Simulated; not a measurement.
# CH₂GaN: a spread of methods and bases

Aim: run CH₂GaN under a spread of inputs, and see what each costs and gives.

Computed with an electronic-structure code, Gaussian basis. Level: the settings change from run to run.

### 1 The geometry

The structure was relaxed beforehand with PBE0-D4 in a triple-zeta def2 set.

SMILES `N#[C][GaH2]`, 5 atoms, charge 0, spin multiplicity 1.

Atoms are counted from 1 here; the program's logs count them from 0.

Bond lengths: N1–C2 1.154 Å, C2–Ga3 1.949 Å, Ga3–H4 1.553 Å, Ga3–H5 1.553 Å. Angles: N1–C2–Ga3 179.9°, C2–Ga3–H4 116.1°, C2–Ga3–H5 116.1°, H4–Ga3–H5 127.9°.

Geometry (Å):

```mol
CH2GaN
  3D, bonds by distance, orders not assigned

  5  4  0  0  0  0  0  0  0  0999 V2000
    1.7014   -1.0684    1.2660 N   0  0
    0.8768   -0.5543    0.6440 C   0  0
   -0.5175    0.3139   -0.4056 Ga  0  0
   -1.7472   -0.5638   -0.7645 H   0  0
   -0.2636    1.7990   -0.7813 H   0  0
  1  2  8  0
  2  3  8  0
  3  4  8  0
  3  5  8  0
M  END
```

### 2 wB97X/cc-pVTZ

File in.yaml:

```yaml
crystal:
  periodic: [false, false, false]
  atoms:
    - {symbol: N, position_ang: [1.701374, -1.068412, 1.265963]}
    - {symbol: C, position_ang: [0.876849, -0.554347, 0.644024]}
    - {symbol: Ga, position_ang: [-0.517484, 0.313895, -0.405603]}
    - {symbol: H, position_ang: [-1.747173, -0.563768, -0.764508]}
    - {symbol: H, position_ang: [-0.263566, 1.799032, -0.781276]}
basis:
  gaussian: {orbitals: cc-pVTZ}
hamiltonian: {xc: {name: wB97X}}
```

On the command line:

```console
dft run in.yaml --threads 4 --pin off --events-out ev --progress --plain --max-ram 10444MiB
```

Standard output:

```text
Functional definition: wB97X
  name "wB97X"
  cite "Chai & Head-Gordon, J. Chem. Phys. 128, 084106 (2008) doi:10.1063/1.2834918"
  cite "Becke, J. Chem. Phys. 107, 8554 (1997) doi:10.1063/1.475007"
  parameter omega = 0.3/bohr
  parameter cx = 0.157706
  parameter cx1 = 0.726479
  parameter cx2 = 1.04760
  parameter cx3 = -5.70635
  parameter cx4 = 13.2794
  parameter css1 = -4.33879
  parameter css2 = 18.2308
  parameter css3 = -31.7430
  parameter css4 = 17.2901
  parameter cos1 = 2.37031
  parameter cos2 = -11.3995
  parameter cos3 = 6.58405
  parameter cos4 = -3.78132
  # The coefficients of nought are those of the uniform gas.
  exchange = spin_sum(e_x_unif_sr(omega)*poly(b97_u_x, 1 - cx, cx1, cx2, cx3, cx4)) + cx*exact_x_sr(omega)
      + exact_x_lr(omega)
  correlation = spin_sum(e_c_pw_same_spin*poly(b97_u_same, 1, css1, css2, css3, css4))
      + integral(e_c_pw_opposite_spin*poly(b97_u_opposite, 1, cos1, cos2, cos3, cos4))
844 factors; their error is unknown
189 factors; integrals over basis functions are off by at most 9.8e-6 eV
mean field evaluation 1: about -54935.2464 eV, gradient 4.2e1 eV
mean field evaluation 2: about -54934.2040 eV, gradient 5.0e1 eV
mean field evaluation 4: about -54938.8824 eV, gradient 2.3e0 eV
mean field evaluation 8: about -54938.8932 eV, gradient 1.8e-2 eV
mean field evaluation 16: about -54939.0118 eV, gradient 5.4e-5 eV
mean field -54939.01175167 eV, -2018.9714428742 hartree, gradient 5.4e-5 eV, S^2 0.000000; 0 other end points of the search recorded, 0 dependent functions left out
reference -54939.01172016 eV, -2018.9714417163 hartree; 23, 23 occupied and 108, 108 virtual orbitals, 844 factors
Total energy: -54939.01172016 eV, -2018.9714417163 hartree
```

It took 1.6 s on 4 threads of Arm Neoverse V2, shared host.

### 3 B3LYP5/x2c-TZVPPall

Set apart from the defaults: multiplicity 3, finite nuclei.

in.yaml, as its differences from that of step 2:

```diff
@@ -9,3 +9,5 @@
 basis:
-  gaussian: {orbitals: cc-pVTZ}
-hamiltonian: {xc: {name: wB97X}}
+  gaussian: {orbitals: x2c-TZVPPall, nuclear_model: gaussian}
+magnetization: {spin_polarized: true, initial_magnetization: 2}
+hamiltonian: {xc: {name: B3LYP5}}
+output: {forces: true}
```

Same command.

Standard output (excerpt; [...] marks lines left out):

```text
Functional definition: B3LYP5
  name "B3LYP5"
  cite "Stephens, Devlin, Chabalowski & Frisch, J. Phys. Chem. 98, 11623 (1994) doi:10.1021/j100096a001"
  cite "Becke, Phys. Rev. A 38, 3098 (1988) doi:10.1103/PhysRevA.38.3098"
  cite "Lee, Yang & Parr, Phys. Rev. B 37, 785 (1988) doi:10.1103/PhysRevB.37.785"
  cite "Vosko, Wilk & Nusair, Can. J. Phys. 58, 1200 (1980) doi:10.1139/p80-159"
[...]
853 factors; their error is unknown
[...]
mean field -55447.95005813 eV, -2037.6745806657 hartree, gradient 1.2e-5 eV, S^2 2.015928; 6 other end points of the search recorded, 0 dependent functions left out
[...]
reference -55447.95027996 eV, -2037.6745888180 hartree; 24, 22 occupied and 114, 116 virtual orbitals, 853 factors
Total energy: -55447.95027996 eV, -2037.6745888180 hartree
Relativity: scalar
Atom 0 at     1.701374    -1.068412     1.265963 Å, force     2.098629    -1.307999     1.581672 eV/Å
Atom 1 at     0.876849    -0.554347     0.644024 Å, force    -2.720421     1.694973    -2.049321 eV/Å
Atom 2 at    -0.517484     0.313895    -0.405603 Å, force     1.407721    -0.876225     1.060284 eV/Å
Atom 3 at    -1.747173    -0.563768    -0.764508 Å, force    -0.496597     0.079630    -0.295163 eV/Å
Atom 4 at    -0.263566     1.799032    -0.781276 Å, force    -0.289332     0.409621    -0.297471 eV/Å
Dipole moment:    -0.490962     0.305916    -0.369955 e Å
```

Run time: 3.2 s. Hardware: 4 threads of Arm Neoverse V2, shared host.

Largest force 3.804 eV/Å, dipole 3.30 D, ⟨S²⟩ 2.016.

### 4 r2SCAN/aug-cc-pVDZ

Options: charge +1, multiplicity 2.

in.yaml, as its differences from that of step 3:

```diff
@@ -9,5 +9,5 @@
 basis:
-  gaussian: {orbitals: x2c-TZVPPall, nuclear_model: gaussian}
-magnetization: {spin_polarized: true, initial_magnetization: 2}
-hamiltonian: {xc: {name: B3LYP5}}
-output: {forces: true}
+  gaussian: {orbitals: aug-cc-pVDZ}
+total_charge: 1
+magnetization: {spin_polarized: true, initial_magnetization: 1}
+hamiltonian: {xc: {name: r2SCAN}}
```

Launched as before.

Standard output (excerpt; [...] marks lines left out):

```text
Functional definition: r2SCAN
  name "r2SCAN"
  cite "Furness, Kaplan, Ning, Perdew & Sun, J. Phys. Chem. Lett. 11, 8208 (2020) doi:10.1021/acs.jpclett.0c02405"
  cite "Furness, Kaplan, Ning, Perdew & Sun, J. Phys. Chem. Lett. 11, 9248 (2020) doi:10.1021/acs.jpclett.0c03077"
  parent r2scan
[...]
1018 factors; their error is unknown
[...]
mean field -54922.76365626 eV, -2018.3743363812 hartree, gradient 1.7e-5 eV, S^2 0.764941; 7 other end points of the search recorded, 0 dependent functions left out
reference -54922.76367843 eV, -2018.3743371959 hartree; 23, 22 occupied and 77, 78 virtual orbitals, 1018 factors
Total energy: -54922.76367843 eV, -2018.3743371959 hartree
```

Run time: 6 s. Hardware: 4 threads of Arm Neoverse V2, shared host.

⟨S²⟩ 0.765.

### 5 revPBE/aug-cc-pVDZ

in.yaml, as its differences from that of step 4:

```diff
@@ -10,4 +10,3 @@
   gaussian: {orbitals: aug-cc-pVDZ}
-total_charge: 1
-magnetization: {spin_polarized: true, initial_magnetization: 1}
-hamiltonian: {xc: {name: r2SCAN}}
+hamiltonian: {xc: {name: revPBE}}
+output: {forces: true}
```

Launched as before.

Standard output (excerpt; [...] marks lines left out):

```text
Functional definition: revPBE
  name "revPBE"
  cite "Zhang & Yang, Phys. Rev. Lett. 80, 890 (1998) doi:10.1103/PhysRevLett.80.890"
  cite "Perdew, Burke & Ernzerhof, Phys. Rev. Lett. 77, 3865 (1996) doi:10.1103/PhysRevLett.77.3865"
[...]
1018 factors; their error is unknown
[...]
mean field -54931.51783982 eV, -2018.6960466933 hartree, gradient 7.9e-6 eV, S^2 0.000000; 0 other end points of the search recorded, 0 dependent functions left out
[...]
reference -54931.51790975 eV, -2018.6960492633 hartree; 23, 23 occupied and 77, 77 virtual orbitals, 1018 factors
Total energy: -54931.51790975 eV, -2018.6960492633 hartree
Atom 0 at     1.701374    -1.068412     1.265963 Å, force     2.255638    -1.405890     1.700733 eV/Å
Atom 1 at     0.876849    -0.554347     0.644024 Å, force    -1.984790     1.237026    -1.496359 eV/Å
Atom 2 at    -0.517484     0.313895    -0.405603 Å, force    -0.126044     0.078703    -0.095617 eV/Å
Atom 3 at    -1.747173    -0.563768    -0.764508 Å, force    -0.178578    -0.123978    -0.053192 eV/Å
Atom 4 at    -0.263566     1.799032    -0.781276 Å, force     0.033774     0.214139    -0.055565 eV/Å
Dipole moment:    -0.543111     0.338384    -0.409191 e Å
```

Wall time 0.65 s (4 threads of Arm Neoverse V2, shared host).

Largest force 3.155 eV/Å, dipole 3.65 D.

### 6 r2SCAN50/def2-TZVPD

Options: density fitting with def2-universal-jkfit, D3(BJ) dispersion, high accuracy.

in.yaml, as its differences from that of step 5:

```diff
@@ -9,4 +9,4 @@
 basis:
-  gaussian: {orbitals: aug-cc-pVDZ}
-hamiltonian: {xc: {name: revPBE}}
-output: {forces: true}
+  gaussian: {orbitals: def2-TZVPD, fitting: {mean_field: def2-universal-jkfit}}
+hamiltonian: {xc: {name: r2SCAN50}, dispersion: d3bj}
+accuracy: high
```

Same command.

Standard output (excerpt; [...] marks lines left out):

```text
Warning: the engine holds no damping parameters fitted to this dispersion correction and functional, so the run takes those fitted to r2scan50 beside the three-body term, which d3bj leaves out (hamiltonian.dispersion, under Limitations)
Functional definition: r2SCAN50
  name "r2SCAN50"
  cite "Bursch, Neugebauer, Ehlert & Grimme, J. Chem. Phys. 156, 134105 (2022) doi:10.1063/5.0086040"
  cite "Furness, Kaplan, Ning, Perdew & Sun, J. Phys. Chem. Lett. 11, 8208 (2020) doi:10.1021/acs.jpclett.0c02405"
  cite "Furness, Kaplan, Ning, Perdew & Sun, J. Phys. Chem. Lett. 11, 9248 (2020) doi:10.1021/acs.jpclett.0c03077"
  parent r2scan
[...]
454 factors; integrals over basis functions are off by at most 6.4e-1 eV
[...]
mean field -54933.58996658 eV, -2018.7721959471 hartree, gradient 5.4e-8 eV, S^2 0.000000; 0 other end points of the search recorded, 0 dependent functions left out
reference -54933.58996726 eV, -2018.7721959722 hartree; 23, 23 occupied and 123, 123 virtual orbitals, 454 factors
Total energy: -54933.61563934 eV, -2018.7731394039 hartree
```

Wall time 3.2 s (4 threads of Arm Neoverse V2, shared host).

### 7 B2GP-PLYP/aug-pcseg-2

Set apart from the defaults: charge +1, multiplicity 2, a point charge of 1.00 e beside it.

in.yaml, as its differences from that of step 6:

```diff
@@ -9,4 +9,6 @@
 basis:
-  gaussian: {orbitals: def2-TZVPD, fitting: {mean_field: def2-universal-jkfit}}
-hamiltonian: {xc: {name: r2SCAN50}, dispersion: d3bj}
-accuracy: high
+  gaussian: {orbitals: aug-pcseg-2, point_charges: [{charge: 1.00, position_ang: [5.433, 0.238, -0.286]}]}
+total_charge: 1
+magnetization: {spin_polarized: true, initial_magnetization: 1}
+hamiltonian: {xc: {name: B2GP-PLYP}}
+output: {forces: true}
```

Launched as before.

Standard output (excerpt; [...] marks lines left out):

```text
Functional definition: B2GP-PLYP
  name "B2GP-PLYP"
  cite "Karton, Tarnopolsky, Lamère, Schatz & Martin, J. Phys. Chem. A 112, 12868 (2008) doi:10.1021/jp801805p"
  cite "Becke, Phys. Rev. A 38, 3098 (1988) doi:10.1103/PhysRevA.38.3098"
  cite "Lee, Yang & Parr, Phys. Rev. B 37, 785 (1988) doi:10.1103/PhysRevB.37.785"
[...]
1229 factors; integrals over basis functions are off by at most 8.7e-4 eV
[...]
mean field -54901.76338706 eV, -2017.6025907227 hartree, gradient 9.1e-6 eV, S^2 0.820084; 8 other end points of the search recorded, 0 dependent functions left out
11 core orbitals not correlated: weight in the atoms' cores, before any rotation towards them, 1.000 or more for the frozen orbitals, at most 0.000 for the correlated occupied ones
reference -54901.76350262 eV, -2017.6025949694 hartree; 12, 11 occupied and 174, 175 virtual orbitals, 1229 factors
second order -15.17274940 eV of doubles, -0.00000000 eV of singles
[...]
Total energy: -54907.22569240 eV, -2017.8033267416 hartree
Atom 0 at     1.701374    -1.068412     1.265963 Å, force     0.746013    -0.247433     0.347982 eV/Å
Atom 1 at     0.876849    -0.554347     0.644024 Å, force    -1.343607     0.593614    -0.917073 eV/Å
Atom 2 at    -0.517484     0.313895    -0.405603 Å, force     2.203239    -0.906134     1.742970 eV/Å
Atom 3 at    -1.747173    -0.563768    -0.764508 Å, force    -1.415077    -0.375327    -0.637568 eV/Å
Atom 4 at    -0.263566     1.799032    -0.781276 Å, force    -0.489037     0.996601    -0.610525 eV/Å
Dipole moment:    -1.152525     0.530206    -0.713044 e Å
```

It took 23 s on 4 threads of Arm Neoverse V2, shared host; peak memory 1 GiB.

Largest force 2.952 eV/Å, ⟨S²⟩ 0.820.

### 8 PBE0-DH/aug-cc-pVTZ

in.yaml, as its differences from that of step 7:

```diff
@@ -9,6 +9,4 @@
 basis:
-  gaussian: {orbitals: aug-pcseg-2, point_charges: [{charge: 1.00, position_ang: [5.433, 0.238, -0.286]}]}
-total_charge: 1
-magnetization: {spin_polarized: true, initial_magnetization: 1}
-hamiltonian: {xc: {name: B2GP-PLYP}}
+  gaussian: {orbitals: aug-cc-pVTZ}
+hamiltonian: {xc: {name: PBE0-DH}}
 output: {forces: true}
```

The command is unchanged.

Standard output (excerpt; [...] marks lines left out):

```text
Functional definition: PBE0-DH
  name "PBE0-DH"
  cite "Brémond & Adamo, J. Chem. Phys. 135, 024106 (2011) doi:10.1063/1.3604569"
  cite "Perdew, Burke & Ernzerhof, Phys. Rev. Lett. 77, 3865 (1996) doi:10.1103/PhysRevLett.77.3865"
[...]
1173 factors; integrals over basis functions are off by at most 1.0e-3 eV
[...]
mean field -54923.11890440 eV, -2018.3873915097 hartree, gradient 2.7e-6 eV, S^2 0.000000; 0 other end points of the search recorded, 0 dependent functions left out
11 core orbitals not correlated: weight in the atoms' cores, before any rotation towards them, 1.000 or more for the frozen orbitals, at most 0.000 for the correlated occupied ones
reference -54923.11893004 eV, -2018.3873924520 hartree; 12, 12 occupied and 174, 174 virtual orbitals, 1173 factors
second order -17.61783773 eV of doubles, -0.00000000 eV of singles
[...]
Total energy: -54925.32115976 eV, -2018.4683229014 hartree
Atom 0 at     1.701374    -1.068412     1.265963 Å, force    -0.103152     0.064789    -0.078597 eV/Å
Atom 1 at     0.876849    -0.554347     0.644024 Å, force     0.035118    -0.022647     0.027917 eV/Å
Atom 2 at    -0.517484     0.313895    -0.405603 Å, force    -0.014327     0.009104    -0.011572 eV/Å
Atom 3 at    -1.747173    -0.563768    -0.764508 Å, force     0.105796     0.077330     0.030379 eV/Å
Atom 4 at    -0.263566     1.799032    -0.781276 Å, force    -0.023434    -0.128577     0.031872 eV/Å
Dipole moment:    -0.572573     0.356749    -0.431392 e Å
```

Wall time 6.5 s (4 threads of Arm Neoverse V2, shared host); peak memory 0.64 GiB.

Largest force 0.145 eV/Å, dipole 3.85 D.

### 9 B3LYP/pcseg-2

This run has charge -1, multiplicity 2, high accuracy.

in.yaml, as its differences from that of step 8:

```diff
@@ -9,4 +9,7 @@
 basis:
-  gaussian: {orbitals: aug-cc-pVTZ}
-hamiltonian: {xc: {name: PBE0-DH}}
+  gaussian: {orbitals: pcseg-2}
+total_charge: -1
+magnetization: {spin_polarized: true, initial_magnetization: 1}
+hamiltonian: {xc: {name: B3LYP}}
+accuracy: high
 output: {forces: true}
```

Launched as before.

Standard output (excerpt; [...] marks lines left out):

```text
Functional definition: B3LYP
  name "B3LYP"
  cite "Stephens, Devlin, Chabalowski & Frisch, J. Phys. Chem. 98, 11623 (1994) doi:10.1021/j100096a001"
  cite "Becke, Phys. Rev. A 38, 3098 (1988) doi:10.1103/PhysRevA.38.3098"
  cite "Lee, Yang & Parr, Phys. Rev. B 37, 785 (1988) doi:10.1103/PhysRevB.37.785"
  cite "Vosko, Wilk & Nusair, Can. J. Phys. 58, 1200 (1980) doi:10.1139/p80-159"
[...]
2092 factors; integrals over basis functions are off by at most 4.3e-9 eV
[...]
mean field -54941.27472338 eV, -2019.0546055506 hartree, gradient 9.5e-8 eV, S^2 0.753447; 0 other end points of the search recorded, 0 dependent functions left out
[...]
reference -54941.27475854 eV, -2019.0546068429 hartree; 24, 23 occupied and 107, 108 virtual orbitals, 2092 factors
Total energy: -54941.27475854 eV, -2019.0546068429 hartree
Atom 0 at     1.701374    -1.068412     1.265963 Å, force     0.793797    -0.494215     0.597167 eV/Å
Atom 1 at     0.876849    -0.554347     0.644024 Å, force    -0.515673     0.320667    -0.387052 eV/Å
Atom 2 at    -0.517484     0.313895    -0.405603 Å, force    -0.140559     0.087880    -0.106041 eV/Å
Atom 3 at    -1.747173    -0.563768    -0.764508 Å, force    -0.138303    -0.067850    -0.051264 eV/Å
Atom 4 at    -0.263566     1.799032    -0.781276 Å, force     0.000739     0.153517    -0.052811 eV/Å
Dipole moment:    -0.337249     0.210174    -0.254156 e Å
```

It took 6 s on 4 threads of Arm Neoverse V2, shared host; peak memory 0.6 GiB.

Largest force 1.109 eV/Å, ⟨S²⟩ 0.753.

### 10 wB97/cc-pVTZ

in.yaml, as its differences from that of step 9:

```diff
@@ -9,7 +9,3 @@
 basis:
-  gaussian: {orbitals: pcseg-2}
-total_charge: -1
-magnetization: {spin_polarized: true, initial_magnetization: 1}
-hamiltonian: {xc: {name: B3LYP}}
-accuracy: high
-output: {forces: true}
+  gaussian: {orbitals: cc-pVTZ}
+hamiltonian: {xc: {name: wB97}}
```

Launched as before.

Standard output (excerpt; [...] marks lines left out):

```text
Functional definition: wB97
  name "wB97"
  cite "Chai & Head-Gordon, J. Chem. Phys. 128, 084106 (2008) doi:10.1063/1.2834918"
  cite "Becke, J. Chem. Phys. 107, 8554 (1997) doi:10.1063/1.475007"
[...]
  # The coefficients of nought are those of the uniform gas.
[...]
      + integral(e_c_pw_opposite_spin*poly(b97_u_opposite, 1, cos1, cos2, cos3, cos4))
822 factors; their error is unknown
241 factors; integrals over basis functions are off by at most 2.0e-5 eV
[...]
mean field -54942.05035053 eV, -2019.0831093228 hartree, gradient 2.6e-5 eV, S^2 0.000000; 0 other end points of the search recorded, 0 dependent functions left out
reference -54942.05034053 eV, -2019.0831089553 hartree; 23, 23 occupied and 108, 108 virtual orbitals, 822 factors
Total energy: -54942.05034053 eV, -2019.0831089553 hartree
```

Wall time 1.4 s (4 threads of Arm Neoverse V2, shared host).

### 11 All runs side by side

| level | charge | multiplicity | geometry | functions | energy (eV) | time |
| --- | --- | --- | --- | --- | --- | --- |
| wB97X/cc-pVTZ | 0 | 1 | relaxed | 131 | -54939.012 | 1.6 s |
| B3LYP5/x2c-TZVPPall | 0 | 3 | relaxed | 138 | -55447.950 | 3.2 s |
| r2SCAN/aug-cc-pVDZ | 1 | 2 | relaxed | 100 | -54922.764 | 6 s |
| revPBE/aug-cc-pVDZ | 0 | 1 | relaxed | 100 | -54931.518 | 0.65 s |
| r2SCAN50/def2-TZVPD | 0 | 1 | relaxed | 146 | -54933.616 | 3.2 s |
| B2GP-PLYP/aug-pcseg-2 | 1 | 2 | relaxed, point charge | 197 | -54907.226 | 23 s |
| PBE0-DH/aug-cc-pVTZ | 0 | 1 | relaxed | 197 | -54925.321 | 6.5 s |
| B3LYP/pcseg-2 | -1 | 2 | relaxed | 131 | -54941.275 | 6 s |
| wB97/cc-pVTZ | 0 | 1 | relaxed | 131 | -54942.050 | 1.4 s |

### 12 Outcome

```
                                         quantity                        value
                                             runs                            9
                                         quickest   revPBE/aug-cc-pVDZ, 0.65 s
                                          slowest  B2GP-PLYP/aug-pcseg-2, 23 s
spread of total energies, same state and geometry                      16.7 eV
                  dipole, same state and geometry               3.65 to 3.85 D
```

Run time spans a factor of 35, from revPBE/aug-cc-pVDZ to B2GP-PLYP/aug-pcseg-2. The jobs differ in tasks and options as well as level. At the PBE0-D4/def2-TZVP geometry and in the same state, runs without warnings or point charges leave forces up to 3.16 eV/Å (revPBE/aug-cc-pVDZ).
